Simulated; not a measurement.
**Cu2Te (P6/mmm): band structure from a Python script**

Does Cu2Te (P6/mmm) have a gap, and where are its band edges? Wanted for Cu2Te (P6/mmm): a band structure.

All numbers are computed with an electronic-structure code through its Python package. Level of theory: DFT PBEsol, plane waves, PAW.

## (1) Starting point

It takes space group P6/mmm (No. 191, hexagonal). The conventional cell has a = 4.304 Å, b = 4.304 Å, c = 8.523 Å, α = 90.00°, β = 90.00°, γ = 120.00°. Cu (site symmetry 3m) has 4 Cu at 2.48 to 2.59 Å and 3 Te at 2.67 Å in its first shell of neighbours. Te (site symmetry 6mm) is surrounded by 6 Cu at 2.67 Å.

No structure file is read: the coordinates are typed or built in the script.

## (2) The code

Input file bands_cu2te.py:

```python
import dft as az
from ase.data import atomic_numbers
import matplotlib.pyplot as plt
import numpy as np
import spglib

params = {
    'functional': 'pbesol',
    'k_length': 25,
    'sigma': 0.15,
    'extra_bands': 10,
}

vectors = np.array([
    [4.30401423, 0.0, 0.0],
    [-2.15200712, 3.72738566, 0.0],
    [0.0, 0.0, 8.523477],
])
cell = (
    az.Lattice.of(vectors)
    .atom('Cu', (2 / 3, 1 / 3, 0.151954))
    .atom('Cu', (1 / 3, 2 / 3, 0.151954))
    .atom('Cu', (1 / 3, 2 / 3, 0.848046))
    .atom('Cu', (2 / 3, 1 / 3, 0.848046))
    .atom('Te', (0.0, 0.0, 0.266188))
    .atom('Te', (0.0, 0.0, 0.733812))
)

path = [
    ('G', (0.0, 0.0, 0.0)),
    ('M', (0.5, 0.0, 0.0)),
    ('K', (0.33333, 0.33333, 0.0)),
    ('G', (0.0, 0.0, 0.0)),
    ('A', (0.0, 0.0, 0.5)),
    ('L', (0.5, 0.0, 0.5)),
]
calc = (
    cell.calculation()
    .functional(params['functional'])
    .pseudopotentials('paw')
    .basis(31 * az.Ry)
    .kpoints(length=params['k_length'])
    .occupations(az.OccupationsMethod.FERMI_DIRAC, width=params['sigma'])
    .band_structure([point for _, point in path], intervals=10)
    .scf(extra_bands=params['extra_bands'])
)
result = calc.run(threads=1)
report = result.report

n_atoms = len(report['lattice']['sites'])
print('F =', round(report['free_energy_ev'], 4), 'eV for', n_atoms, 'atoms')
print('E(sigma -> 0) =', round(report['energy_sigma0_ev'], 4), 'eV, TS =', round(report['entropy_ts_ev'], 5), 'eV')
print('closed by', report['closed_by'], 'after', report['n_iterations'], 'iterations')

spg_cell = (result.lattice.cell_ang, [s.position_frac for s in result.lattice.sites], [atomic_numbers[s.symbol] for s in result.lattice.sites])
found = spglib.get_symmetry_dataset(spg_cell, symprec=1e-3)
print(found.international, found.number, 'point group', found.pointgroup)
for site, letter, group in zip(result.lattice.sites, found.wyckoffs, found.site_symmetry_symbols):
    print(f'  {site.symbol:2s} Wyckoff {letter}  site symmetry {group}')

bands = result.band_structure()
fermi = bands.fermi_energy_ev
print(f'zero of the bands: {fermi:.3f} eV, the Fermi level found on the SCF mesh')
reciprocal = 2 * np.pi * np.linalg.inv(result.lattice.cell_ang).T
steps = np.linalg.norm(np.diff(bands.kpoints_frac @ reciprocal, axis=0), axis=1)
distance = np.concatenate([[0], np.cumsum(steps)])
fig, ax = plt.subplots(figsize=(5, 4))
for channel, colour in zip(bands.channels, ('C0', 'C3')):
    ax.plot(distance, channel.eigenvalues_ev - fermi, colour, lw=1)
ax.set_xticks(distance[::10], [label for label, _ in path])
ax.set(ylim=(-6, 6), ylabel='E - E_F (eV)', xlim=(0, distance[-1]))
ax.grid(axis='x')
fig.savefig('bands.png', dpi=100)
first = bands.channels[0].eigenvalues_ev - fermi
near = np.argsort(np.abs(first.mean(axis=0)))[:4]
for band in sorted(near):
    print(f'band {band + 1}: {first[:, band].min():.3f} to {first[:, band].max():.3f} eV')
```

## (3) The run

Command:

```console
> python bands_cu2te.py
```

What it wrote:

```text
F = -40157.2469 eV for 6 atoms
E(sigma -> 0) = -40157.17 eV, TS = 0.15371 eV
closed by deck_thresholds after 7 iterations
P6/mmm 191 point group 6/mmm
  Cu Wyckoff h  site symmetry 3m.
  Cu Wyckoff h  site symmetry 3m.
  Cu Wyckoff h  site symmetry 3m.
  Cu Wyckoff h  site symmetry 3m.
  Te Wyckoff e  site symmetry 6mm
  Te Wyckoff e  site symmetry 6mm
zero of the bands: 9.407 eV, the Fermi level found on the SCF mesh
band 52: -1.992 to 0.371 eV
band 53: -1.907 to 0.458 eV
band 54: -1.375 to 0.502 eV
band 55: -0.335 to 1.325 eV
```

Wall time 6.1 s (1 thread of AMD EPYC 9R45 (Zen 5), shared host); peak memory 0.61 GiB.

## (4) What the engine kept of the run

The report of the run holds:

```tsv
item	value
SCF cycles in all	7
k-points solved	16
plane waves	2651
bands	64
valence electrons	108
free energy (eV)	-40157.24689
Fermi level (eV)	9.407
lowest empty less highest filled level on the mesh, by band count (eV)	-0.737
```

## (5) Bands along the path

The run's results hold a band table, bands.tsv.

bands.tsv at the labelled points (eV, zero at the Fermi level; the bands nearest the Fermi level):

```
point  band 51  band 52  band 53  band 54  band 55  band 56  band 57  band 58
    Γ    -0.11     0.29     0.29     0.50     0.50     1.46     1.95     2.77
    M    -2.09    -1.98    -1.31    -0.97    -0.34     1.09     2.14     3.78
    K    -2.00    -1.96    -1.91    -0.94     0.68     0.68     4.46     5.29
    Γ    -0.11     0.29     0.29     0.50     0.50     1.46     1.95     2.77
    A     0.37     0.37     0.41     0.41     0.89     1.02     2.62     2.80
    L    -2.03    -1.99    -1.61    -1.38    -0.01     1.47     1.80     3.31
```

## (6) The same input on the command line

The engine's input of that run, saved to a file, gives the whole log.

Input file input.yaml:

```yaml
crystal:
  lattice:
    - [4.30401423, 0.0, 0.0]
    - [-2.15200712, 3.72738566, 0.0]
    - [0.0, 0.0, 8.523477]
  atoms:
    - { symbol: Cu, position: [0.6666666666667, 0.3333333333333, 0.151954] }
    - { symbol: Cu, position: [0.3333333333333, 0.6666666666667, 0.151954] }
    - { symbol: Cu, position: [0.3333333333333, 0.6666666666667, 0.848046] }
    - { symbol: Cu, position: [0.6666666666667, 0.3333333333333, 0.848046] }
    - { symbol: Te, position: [0.0, 0.0, 0.266188] }
    - { symbol: Te, position: [0.0, 0.0, 0.733812] }
basis:
  ecutwfc: 421.7764868128
kpoints:
  mp_grid: { grid: [7, 7, 3] }
  band_path:
    path:
      - [0.0, 0.0, 0.0]
      - [0.5, 0.0, 0.0]
      - [0.33333, 0.33333, 0.0]
      - [0.0, 0.0, 0.0]
      - [0.0, 0.0, 0.5]
      - [0.5, 0.0, 0.5]
    npoints: 10
hamiltonian:
  xc: pbesol
  pseudopotentials: { kind: paw }
scf:
  n_extra_bands: 10
  occupations: { method: fermi_dirac, width: 0.15 }
```

Command:

```console
> dft run input.yaml --threads 1 --pin off --max-ram 3072MiB --backend cpu --events-out ev --progress --plain --runs-dir out
```

What it wrote, shortened:

```text
Warning: RAYON_NUM_THREADS=1 ignored (pool sized by the plan → 1); use --threads N
scf.n_extra_bands = 10 over 54 filled bands (N_el = 108.0): the run solves 64 bands
[...]
Pseudopotentials: kind: paw
Pseudopotential: Cu, paw, valence charge 19, recommended cutoff 420 eV (normal), Cu.paw
Pseudopotential: Te, paw, valence charge 16, recommended cutoff 420 eV (normal), Te.paw
Functional definition: PBEsol
[...]
Crystal: 6 atoms, lattice volume = 136.740 Å³
Basis set: ecut = 421.7764868128 eV, 2651 PW (Γ)
Bands: 64, of which v1, the nominal top of the filled ones, is band 54 counted from 1 (53 counted from 0)
Symmetry: 24 space group operations
Space group: P6/mmm (ITA 191), of the structure as read, at distance tolerance 5.2e-5 Å
k-points: 16 of 147
[...]
SCF iter   1: F=—  HF=-40157.258213 eV  |F-HF|=—  |Δ(HF+E_count)|=         —  Δρ=7.24e-3  dr2=3.92e-2  ethr=1.77e-3  ⟨swp⟩=6.6  Hψ=3924  notcnv=0  defer=6
[...]
SCF iter   7: F=-40157.246891 eV  HF=-40157.246891 eV  |F-HF|=7.39e-9  |Δ(HF+E_count)|=   1.79e-7  Δρ=5.17e-6  dr2=4.04e-8  ethr=9.26e-11  ⟨swp⟩=6.1  Hψ=3417  notcnv=0
[...]
NSCF: frozen V_eff on 51 k-points
SCF converged after 7 iterations
Free energy (F): -40157.246891 eV
[...]
E sigma→0 (E₀):  -40157.170034 eV
Entropy (-TS):   -0.153713 eV (-25.619 meV/atom)
Fermi energy:    9.406629 eV
[...]
--- Band table (eV; the first three rows and the last of 16) ---
[...]
```

Run time: 5.5 s. Hardware: 1 thread of AMD EPYC 9R45 (Zen 5), shared host; peak memory 0.53 GiB.

Script and command line differ by 0.000 meV in the energy.

## (7) Results

```
         quantity                                value
      free energy  -40157.2469 eV (-6692.8745 eV/atom)
bands on the path                cross the Fermi level
```

What this shows: The path shows bands through the Fermi level: a metal at this level of theory. Notes:
- Spin is left out of this run.
- The mesh is modest for a metal, so energies can be off by several to tens of meV an atom and pressures by half a GPa or more; differences at equal mesh fare better.
- The structure comes from a database of computed cells and needn't be a stable or known phase.
- Gaps and levels are Kohn-Sham values on a finite set of k-points, without spin-orbit coupling.
